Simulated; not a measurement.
**WNH+ (quartet): correlated methods under varied settings**

What do other methods and options give for WNH+ (quartet) at this geometry, and how long do they take?

The runs use an electronic-structure code, Gaussian basis; the settings change from run to run.

13 further runs of the same task are left out: 6 that didn't finish, 7 set aside as unsound or not needed.

## (1) The system

The geometry is a PBE0/def2-TZVP stationary point (not a proven minimum). No spin-orbit coupling is included. Elements past krypton take def2 core potentials.

3 atoms, charge 1, spin multiplicity 4.

Atoms are counted from 1 here; the program's logs count them from 0.

Bond lengths: W1–N2 1.681 Å, N2–H3 1.018 Å. Angles: W1–N2–H3 180.0°.

## (2) HF/def2-SVP

in.yaml reads:

```yaml
crystal:
  periodic: [false, false, false]
  atoms:
    - {symbol: W, position_ang: [0.000000, 0.000000, 1.460058]}
    - {symbol: N, position_ang: [0.000000, 0.000000, -0.220962]}
    - {symbol: H, position_ang: [0.000000, 0.000000, -1.239096]}
basis:
  gaussian: {orbitals: def2-SVP}
total_charge: 1
magnetization: {spin_polarized: false, initial_magnetization: 3}
hamiltonian: {xc: hf, pseudopotentials: {relativity: scalar}}
output: {orbitals: {seedname: orbitals}}
```

On the command line:

```bash
dft run in.yaml --threads 1 --pin off --events-out ev --progress --plain --max-ram 2393MiB
```

Output:

```text
Functional definition: HF
  name "HF"
  cite "Fock, Z. Phys. 61, 126 (1930) doi:10.1007/BF01340294"
  parent pbe
  exchange = exact_x
  correlation = 0
512 factors; integrals over basis functions are off by at most 9.6e-4 eV
mean field evaluation 1: about -3284.7351 eV, gradient 6.9e1 eV
mean field evaluation 2: about -3284.7428 eV, gradient 6.9e1 eV
mean field evaluation 4: about -3295.0287 eV, gradient 6.4e0 eV
mean field evaluation 8: about -3295.1811 eV, gradient 2.2e-1 eV
mean field evaluation 16: about -3260.9126 eV, gradient 9.3e2 eV
mean field evaluation 32: about -3290.9557 eV, gradient 1.2e0 eV
mean field evaluation 64: about -3284.3106 eV, gradient 8.2e0 eV
mean field -3295.18141362 eV, -121.0956833964 hartree, gradient 2.6e-5 eV, S^2 3.750000; 0 other end points of the search recorded, 0 dependent functions left out
reference -3295.18141362 eV, -121.0956833964 hartree; 12, 9 occupied and 39, 42 virtual orbitals, 512 factors
Total energy: -3295.18141362 eV, -121.0956833964 hartree
Relativity: scalar
```

It took 0.57 s on 1 thread of Intel Xeon 6975P-C, shared host.

## (3) HF/def2-SVP

in.yaml, as its differences from that of step 2:

```diff
@@ -9,4 +9,5 @@
 total_charge: 1
-magnetization: {spin_polarized: false, initial_magnetization: 3}
-hamiltonian: {xc: hf, pseudopotentials: {relativity: scalar}}
+magnetization: {spin_polarized: true, initial_magnetization: 3}
+hamiltonian: {xc: hf}
+scf: {lower_state_search: off}
 output: {orbitals: {seedname: orbitals}}
```

Same command.

Output:

```text
Functional definition: HF
  name "HF"
  cite "Fock, Z. Phys. 61, 126 (1930) doi:10.1007/BF01340294"
  parent pbe
  exchange = exact_x
  correlation = 0
these checks for a lower state are left out or cut short: stability, starts, cluster_reference, orbital_swaps, neighbouring_geometries, increment
512 factors; integrals over basis functions are off by at most 9.6e-4 eV
mean field evaluation 1: about -3284.3152 eV, gradient 4.9e1 eV
mean field evaluation 2: about -3284.3232 eV, gradient 4.9e1 eV
mean field evaluation 4: about -3294.3649 eV, gradient 5.3e0 eV
mean field evaluation 8: about -3294.8356 eV, gradient 1.5e0 eV
mean field evaluation 16: about -3295.1363 eV, gradient 4.6e-5 eV
mean field -3295.13631449 eV, -121.0940260339 hartree, gradient 2.9e-6 eV, S^2 4.338182; 0 other end points of the search recorded, 0 dependent functions left out
reference -3295.13631449 eV, -121.0940260339 hartree; 12, 9 occupied and 39, 42 virtual orbitals, 512 factors
Total energy: -3295.13631449 eV, -121.0940260339 hartree
Checks for a lower state left out: stability, starts, cluster_reference, orbital_swaps, neighbouring_geometries, increment
```

It took 0.24 s on 1 thread of Intel Xeon 6975P-C, shared host.

From the report: ⟨S²⟩ of the determinant 4.338 (pure quartet: 3.75). The determinant is far from a pure spin state, so its energy mixes those of several spin states (harmless only where they are near-degenerate, as at dissociation).

## (4) BCCD/def2-SVP

in.yaml, as its differences from that of step 3:

```diff
@@ -7,7 +7,7 @@
 basis:
-  gaussian: {orbitals: def2-SVP}
+  gaussian: {orbitals: def2-SVP, fitting: {mean_field: def2-universal-jkfit}}
 total_charge: 1
 magnetization: {spin_polarized: true, initial_magnetization: 3}
-hamiltonian: {xc: hf}
+hamiltonian: {xc: {name: B3LYP}}
+correlation: {method: bccd, electrons: outside_noble_gas}
 scf: {lower_state_search: off}
-output: {orbitals: {seedname: orbitals}}
```

Same command.

Output:

```text
Functional definition: B3LYP
  name "B3LYP"
  cite "Stephens, Devlin, Chabalowski & Frisch, J. Phys. Chem. 98, 11623 (1994) doi:10.1021/j100096a001"
  cite "Becke, Phys. Rev. A 38, 3098 (1988) doi:10.1103/PhysRevA.38.3098"
  cite "Lee, Yang & Parr, Phys. Rev. B 37, 785 (1988) doi:10.1103/PhysRevB.37.785"
  cite "Vosko, Wilk & Nusair, Can. J. Phys. 58, 1200 (1980) doi:10.1139/p80-159"
  parameter a0 = 0.2
  parameter ax = 0.72
  parameter ac = 0.81
  exchange = (1 - a0 - ax)*slater_x + ax*b88_x + a0*exact_x
  correlation = (1 - ac)*vwn_rpa_c + ac*lyp_c
these checks for a lower state are left out or cut short: stability, starts, cluster_reference, orbital_swaps, neighbouring_geometries, increment
322 factors; integrals over basis functions are off by at most 1.8e-1 eV
mean field evaluation 1: about -3297.6078 eV, gradient 7.5e1 eV
mean field evaluation 2: about -3297.6080 eV, gradient 7.5e1 eV
mean field evaluation 4: about -3318.0865 eV, gradient 2.3e1 eV
mean field evaluation 8: about -3321.4388 eV, gradient 4.1e-1 eV
mean field evaluation 16: about -3321.4424 eV, gradient 1.4e-5 eV
mean field -3321.44241119 eV, -122.0607572566 hartree, gradient 1.7e-6 eV, S^2 3.796095; 0 other end points of the search recorded, 0 dependent functions left out
5 core orbitals not correlated: weight in the atoms' cores, before any rotation towards them, 0.984 or more for the frozen orbitals, at most 0.009 for the correlated occupied ones
reference -3294.26057493 eV, -121.0618431988 hartree; 7, 4 occupied and 39, 42 virtual orbitals, 322 factors
second order -8.81981160 eV of doubles, -0.39052188 eV of singles
cycle   1  -7.19964819 eV  change     2.0e0 eV  update   2.1e-1
cycle   2  -8.01382960 eV  change   -8.1e-1 eV  update   1.6e-1
cycle   3  -8.14203690 eV  change   -1.3e-1 eV  update   3.2e-2
cycle   4  -8.15975246 eV  change   -1.8e-2 eV  update   1.3e-2
cycle   5  -8.17178173 eV  change   -1.2e-2 eV  update   5.8e-3
cycle   6  -8.17584247 eV  change   -4.1e-3 eV  update   2.9e-3
cycle   7  -8.17416331 eV  change    1.7e-3 eV  update   1.7e-3
cycle   8  -8.17483916 eV  change   -6.8e-4 eV  update   7.6e-4
cycle   9  -8.17557836 eV  change   -7.4e-4 eV  update   3.6e-4
cycle  10  -8.17526416 eV  change    3.1e-4 eV  update   2.2e-4
cycle  11  -8.17518575 eV  change    7.8e-5 eV  update   1.1e-4
cycle  12  -8.17523293 eV  change   -4.7e-5 eV  update   4.8e-5
cycle  13  -8.17520642 eV  change    2.7e-5 eV  update   2.0e-5
cycle  14  -8.17520434 eV  change    2.1e-6 eV  update   7.4e-6
Total energy: -3302.43577927 eV, -121.3622764169 hartree
Checks for a lower state left out: stability, starts, cluster_reference, orbital_swaps, neighbouring_geometries, increment
```

Wall time 1.3 s (1 thread of Intel Xeon 6975P-C, shared host).

From the report: ⟨S²⟩ of the determinant 3.796 (pure quartet: 3.75); correlation -8.1752 eV; largest double amplitude 0.07.

## (5) BCCD(T) on UHF/def2-SVP

in.yaml reads:

```yaml
crystal:
  periodic: [false, false, false]
  atoms:
    - {symbol: W, position_ang: [0.000000, 0.000000, 1.460058]}
    - {symbol: N, position_ang: [0.000000, 0.000000, -0.220962]}
    - {symbol: H, position_ang: [0.000000, 0.000000, -1.239096]}
basis:
  gaussian: {orbitals: def2-SVP, point_charges: [{charge: -1.00, position_ang: [3.194, 0.444, -0.584]}]}
total_charge: 1
magnetization: {spin_polarized: true, initial_magnetization: 3}
correlation: {method: bccd_t, electrons: outside_noble_gas}
output: {forces: true}
```

Launched as before.

Output:

```text
Functional definition: HF
  name "HF"
  cite "Fock, Z. Phys. 61, 126 (1930) doi:10.1007/BF01340294"
  parent pbe
  exchange = exact_x
  correlation = 0
512 factors; integrals over basis functions are off by at most 9.6e-4 eV
mean field evaluation 1: about -3288.4815 eV, gradient 4.8e1 eV
mean field evaluation 2: about -3288.4893 eV, gradient 4.8e1 eV
mean field evaluation 4: about -3297.9011 eV, gradient 5.2e0 eV
mean field evaluation 8: about -3298.3213 eV, gradient 1.6e0 eV
mean field evaluation 16: about -3298.8227 eV, gradient 1.0e-3 eV
mean field evaluation 32: about -3242.0591 eV, gradient 4.7e2 eV
mean field evaluation 64: about -3298.8227 eV, gradient 4.1e-4 eV
mean field evaluation 96: about -3292.5296 eV, gradient 4.2e0 eV
mean field evaluation 128: about -3293.9857 eV, gradient 3.0e0 eV
mean field evaluation 160: about -3296.2021 eV, gradient 3.0e0 eV
mean field evaluation 192: about -3298.8196 eV, gradient 4.0e-1 eV
mean field evaluation 224: about -3296.3313 eV, gradient 9.5e-1 eV
mean field evaluation 256: about -3296.0155 eV, gradient 7.4e-1 eV
mean field evaluation 288: about -3296.3835 eV, gradient 3.2e-1 eV
mean field -3298.82270174 eV, -121.2294982665 hartree, gradient 4.3e-6 eV, S^2 4.448082; 12 other end points of the search recorded, 0 dependent functions left out
determinant -3298.82270174 eV, -121.2294982665 hartree, with singles and doubles -3306.25841344 eV, -121.5027556314 hartree
determinant -3296.33435156 eV, -121.1380530841 hartree, with singles and doubles -3303.64332215 eV, -121.4066527992 hartree
determinant -3296.26257139 eV, -121.1354152117 hartree, with singles and doubles -3303.56064145 eV, -121.4036143394 hartree
5 core orbitals not correlated: weight in the atoms' cores, before any rotation towards them, 0.979 or more for the frozen orbitals, at most 0.013 for the correlated occupied ones
reference -3298.82270174 eV, -121.2294982665 hartree; 7, 4 occupied and 39, 42 virtual orbitals, 512 factors
second order -6.59126205 eV of doubles, -0.00000000 eV of singles
cycle   1  -7.24461803 eV  change    1.9e-1 eV  update   5.0e-2
cycle   2  -7.38422316 eV  change   -1.4e-1 eV  update   2.4e-2
cycle   3  -7.37914352 eV  change    5.1e-3 eV  update   1.4e-2
cycle   4  -7.36173787 eV  change    1.7e-2 eV  update   1.0e-2
cycle   5  -7.35687064 eV  change    4.9e-3 eV  update   5.5e-3
cycle   6  -7.35442280 eV  change    2.4e-3 eV  update   2.1e-3
cycle   7  -7.35513033 eV  change   -7.1e-4 eV  update   7.3e-4
cycle   8  -7.35593768 eV  change   -8.1e-4 eV  update   3.2e-4
cycle   9  -7.35608346 eV  change   -1.5e-4 eV  update   1.6e-4
cycle  10  -7.35610962 eV  change   -2.6e-5 eV  update   8.3e-5
cycle  11  -7.35623941 eV  change   -1.3e-4 eV  update   4.7e-5
cycle  12  -7.35623704 eV  change    2.4e-6 eV  update   2.4e-5
cycle  13  -7.35624854 eV  change   -1.1e-5 eV  update   1.0e-5
cycle  14  -7.35625204 eV  change   -3.5e-6 eV  update   4.7e-6
cycle  15  -7.35625275 eV  change   -7.0e-7 eV  update   2.0e-6
cycle  16  -7.35625424 eV  change   -1.5e-6 eV  update   9.0e-7
cycle  17  -7.35625441 eV  change   -1.7e-7 eV  update   4.0e-7
perturbative correction -0.53008253 eV, -0.0194801738 hartree
the calculation of the forces begins
Total energy: -3306.70903868 eV, -121.5193158037 hartree
Atom 0 at     0.000000     0.000000     1.460058 Å, force     0.861028     0.119692     1.204150 eV/Å
Atom 1 at     0.000000     0.000000    -0.220962 Å, force    -0.486548    -0.067635    -1.256718 eV/Å
Atom 2 at     0.000000     0.000000    -1.239096 Å, force     0.467542     0.064993    -0.347266 eV/Å
Dipole moment:     0.290915     0.040440    -0.020786 e Å
```

It took 7.5 s on 1 thread of Intel Xeon 6975P-C, shared host; peak memory 0.28 GiB.

From the report: ⟨S²⟩ of the determinant 4.448 (pure quartet: 3.75); correlation -7.8863 eV; largest double amplitude 0.07. The determinant is far from a pure spin state, so its energy mixes those of several spin states (harmless only where they are near-degenerate, as at dissociation).

(Part 1 of 2 ends here.)
